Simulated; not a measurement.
# AlGaPH (triplet): correlated methods under varied settings at a displaced geometry (v2), part 2 of 2

Gaussian basis; the settings change from run to run. The steps go on from the part before.

### Step 8. CCSD on ROHF/STO-3G

in.yaml reads:

```yaml
crystal:
  periodic: [false, false, false]
  atoms:
    - {symbol: Al, position_ang: [0.087541, 1.015575, 1.478642]}
    - {symbol: P, position_ang: [-0.077334, -1.162603, 0.903277]}
    - {symbol: Ga, position_ang: [-0.000713, 0.098415, -0.972949]}
    - {symbol: H, position_ang: [0.082395, 1.732887, -0.036729]}
basis:
  gaussian: {orbitals: STO-3G}
magnetization: {spin_polarized: false, initial_magnetization: 2}
correlation: {method: ccsd, electrons: all}
```

Run with:

```console
dft run in.yaml --threads 1 --pin off --events-out ev --progress --plain --max-ram 2393MiB
```

The program printed (excerpt; [...] marks lines left out):

```text
Functional definition: HF
  name "HF"
  cite "Fock, Z. Phys. 61, 126 (1930) doi:10.1007/BF01340294"
  parent pbe
[...]
383 factors; integrals over basis functions are off by at most 7.0e-5 eV
[...]
mean field -67414.51443884 eV, -2477.4377104284 hartree, gradient 1.9e-6 eV, S^2 2.000000; 13 other end points of the search recorded, 0 dependent functions left out
[...]
determinant -67414.51443884 eV, -2477.4377104284 hartree, with singles and doubles -67418.67100218 eV, -2477.5904613135 hartree
determinant -67414.46505923 eV, -2477.4358957610 hartree, with singles and doubles -67418.67193928 eV, -2477.5904957512 hartree
determinant -67414.46505923 eV, -2477.4358957610 hartree, with singles and doubles -67418.67610147 eV, -2477.5906487091 hartree
determinant -67414.51443884 eV, -2477.4377104284 hartree, with singles and doubles -67418.67535982 eV, -2477.5906214538 hartree
unrestricted determinant -67414.99293698 eV, -2477.4552949106 hartree, S^2 2.6052
reference -67414.51443884 eV, -2477.4377104284 hartree; 31, 29 occupied and 6, 8 virtual orbitals, 383 factors
second order -3.60613913 eV of doubles, -0.03569358 eV of singles
cycle   1  -4.16092040 eV  change    5.8e-7 eV  update   7.0e-6
Total energy: -67418.67535924 eV, -2477.5906214327 hartree
```

Wall time 24 s (1 thread of Arm Neoverse V2, shared host).

From the report: correlation -4.1609 eV; T1 0.013; largest double amplitude 0.18.

### Step 9. CCSD(T)/cc-pVDZ

in.yaml, as its differences from that of step 8:

```diff
@@ -8,4 +8,6 @@
 basis:
-  gaussian: {orbitals: STO-3G}
+  gaussian: {orbitals: cc-pVDZ}
 magnetization: {spin_polarized: false, initial_magnetization: 2}
-correlation: {method: ccsd, electrons: all}
+hamiltonian: {xc: {name: B3LYP}}
+correlation: {method: ccsd_t, electrons: valence}
+output: {forces: true}
```

Launched as before.

The program printed (excerpt; [...] marks lines left out):

```text
Functional definition: B3LYP
  name "B3LYP"
  cite "Stephens, Devlin, Chabalowski & Frisch, J. Phys. Chem. 98, 11623 (1994) doi:10.1021/j100096a001"
  cite "Becke, Phys. Rev. A 38, 3098 (1988) doi:10.1103/PhysRevA.38.3098"
  cite "Lee, Yang & Parr, Phys. Rev. B 37, 785 (1988) doi:10.1103/PhysRevB.37.785"
  cite "Vosko, Wilk & Nusair, Can. J. Phys. 58, 1200 (1980) doi:10.1139/p80-159"
[...]
740 factors; integrals over basis functions are off by at most 9.5e-4 eV
[...]
mean field -68280.03785350 eV, -2509.2451092443 hartree, gradient 6.5e-7 eV, S^2 2.000000; 4 other end points of the search recorded, 0 dependent functions left out
[...]
19 core orbitals not correlated: weight in the atoms' cores, before any rotation towards them, 1.000 or more for the frozen orbitals, at most 0.000 for the correlated occupied ones
reference -68202.29907694 eV, -2506.3882618987 hartree; 12, 10 occupied and 37, 39 virtual orbitals, 740 factors
second order -6.99700945 eV of doubles, -0.56015349 eV of singles
cycle   1  -7.44884387 eV  change    9.9e-2 eV  update   1.1e-1
[...]
cycle  18  -7.81319420 eV  change   -2.4e-7 eV  update   3.1e-7
perturbative correction -0.47011447 eV, -0.0172763883 hartree
[...]
Total energy: -68210.58238561 eV, -2506.6926678779 hartree
Atom 0 at     0.087541     1.015575     1.478642 Å, force     0.018591     0.429909     0.583742 eV/Å
Atom 1 at    -0.077334    -1.162603     0.903277 Å, force    -0.052402    -1.092125     0.351144 eV/Å
Atom 2 at    -0.000713     0.098415    -0.972949 Å, force    -0.012210     0.220262    -0.522562 eV/Å
Atom 3 at     0.082395     1.732887    -0.036729 Å, force     0.046020     0.441954    -0.412324 eV/Å
Dipole moment:     0.024847     0.375909    -0.132061 e Å
```

It took 38 s on 1 thread of Arm Neoverse V2, shared host.

From the report: correlation -8.2833 eV; T1 0.023; largest double amplitude 0.08. The orbitals are Kohn-Sham ones, so correlation energy and T1 don't compare with those on Hartree-Fock orbitals.

### Step 10. CCSD on ROHF/cc-pVDZ

in.yaml, as its differences from that of step 9:

```diff
@@ -10,4 +10,5 @@
 magnetization: {spin_polarized: false, initial_magnetization: 2}
-hamiltonian: {xc: {name: B3LYP}}
-correlation: {method: ccsd_t, electrons: valence}
+hamiltonian: {pseudopotentials: {relativity: scalar}}
+correlation: {method: ccsd, electrons: valence}
+accuracy: high
 output: {forces: true}
```

Same command.

The program printed (excerpt; [...] marks lines left out):

```text
Functional definition: HF
  name "HF"
  cite "Fock, Z. Phys. 61, 126 (1930) doi:10.1007/BF01340294"
  parent pbe
[...]
1480 factors; integrals over basis functions are off by at most 4.4e-9 eV
[...]
mean field -68642.80054833 eV, -2522.5763923898 hartree, gradient 1.4e-8 eV, S^2 2.000000; 11 other end points of the search recorded, 0 dependent functions left out
[...]
determinant -68642.80054833 eV, -2522.5763923898 hartree, with singles and doubles -68650.01562631 eV, -2522.8415416150 hartree
determinant -68642.01751183 eV, -2522.5476163291 hartree, with singles and doubles -68648.94760805 eV, -2522.8022926678 hartree
determinant -68641.31943681 eV, -2522.5219625454 hartree, with singles and doubles -68648.47063535 eV, -2522.7847642445 hartree
determinant -68641.21397911 eV, -2522.5180870465 hartree, with singles and doubles -68648.50596256 eV, -2522.7860624954 hartree
[...]
19 core orbitals not correlated: weight in the atoms' cores, before any rotation towards them, 1.000 or more for the frozen orbitals, at most 0.000 for the correlated occupied ones
reference -68642.80054833 eV, -2522.5763923898 hartree; 12, 10 occupied and 37, 39 virtual orbitals, 1480 factors
second order -6.37156885 eV of doubles, -0.08811772 eV of singles
cycle   1  -7.21556743 eV  change   -4.9e-4 eV  update   1.8e-3
[...]
cycle  26  -7.21650735 eV  change  -9.7e-10 eV  update   2.4e-9
[...]
Total energy: -68650.01705568 eV, -2522.8415941435 hartree
Relativity: scalar
Atom 0 at     0.087541     1.015575     1.478642 Å, force     0.007927     0.322756     0.508354 eV/Å
Atom 1 at    -0.077334    -1.162603     0.903277 Å, force    -0.034998    -0.844006     0.255024 eV/Å
Atom 2 at    -0.000713     0.098415    -0.972949 Å, force    -0.019813     0.101548    -0.430550 eV/Å
Atom 3 at     0.082395     1.732887    -0.036729 Å, force     0.046884     0.419702    -0.332828 eV/Å
Dipole moment:     0.026684     0.400202    -0.133800 e Å
```

Wall time 73 s (1 thread of Arm Neoverse V2, shared host); peak memory 0.45 GiB.

From the report: correlation -7.2165 eV; T1 0.028; largest double amplitude 0.06.

### Step 11. All runs side by side

Where basis and cores are those of an earlier UCCSDT(Q)/cc-pVDZ run (-68210.1729 eV), and the state is the same kind, the miss against it is given.

| level | correlated | functions | energy (eV) | from UCCSDT(Q) (meV) | time |
| --- | --- | --- | --- | --- | --- |
| CCSD on ROHF/cc-pVDZ | valence | 68 | -68210.2474 |  | 6.5 s |
| BCCD on ROHF/cc-pVDZ | outside noble gas | 68 | -68209.6938 | 479.1 | 26 s |
| HF/6-31G |  | 57 | -68192.6052 |  | 1.8 s |
| BCCD(T) on ROHF/6-31G* | outside noble gas | 75 | -68201.9889 |  | 31 s |
| BCCD(T) on ROHF/cc-pVDZ | outside noble gas | 68 | -68210.0911 | 81.8 | 32 s |
| MRCISD+Q(8,5)/STO-3G (lowest root of an average) | valence | 37 | -67418.5626 |  | 18 s |
| CCSD on ROHF/STO-3G | all | 37 | -67418.6754 |  | 24 s |
| CCSD(T)/cc-pVDZ (on B3LYP orbitals) | valence | 68 | -68210.5824 |  | 38 s |
| CCSD on ROHF/cc-pVDZ (relativity set) | valence | 68 | -68650.0171 |  | 73 s |

### Step 12. Outcome

This closing draws on all 2 parts.

| quantity | value |
| --- | --- |
| runs | 9 |
| quickest | HF/6-31G, 1.8 s |
| slowest | CCSD on ROHF/cc-pVDZ (relativity set), 73 s |

Total energies in different bases, with other cores or another treatment of relativity can't be set against each other. CCSD on ROHF/cc-pVDZ (relativity set) took 41 times as long as HF/6-31G; the jobs differ in more than the method. Among the correlated runs with a miss given, it spans +82 to +479 meV.
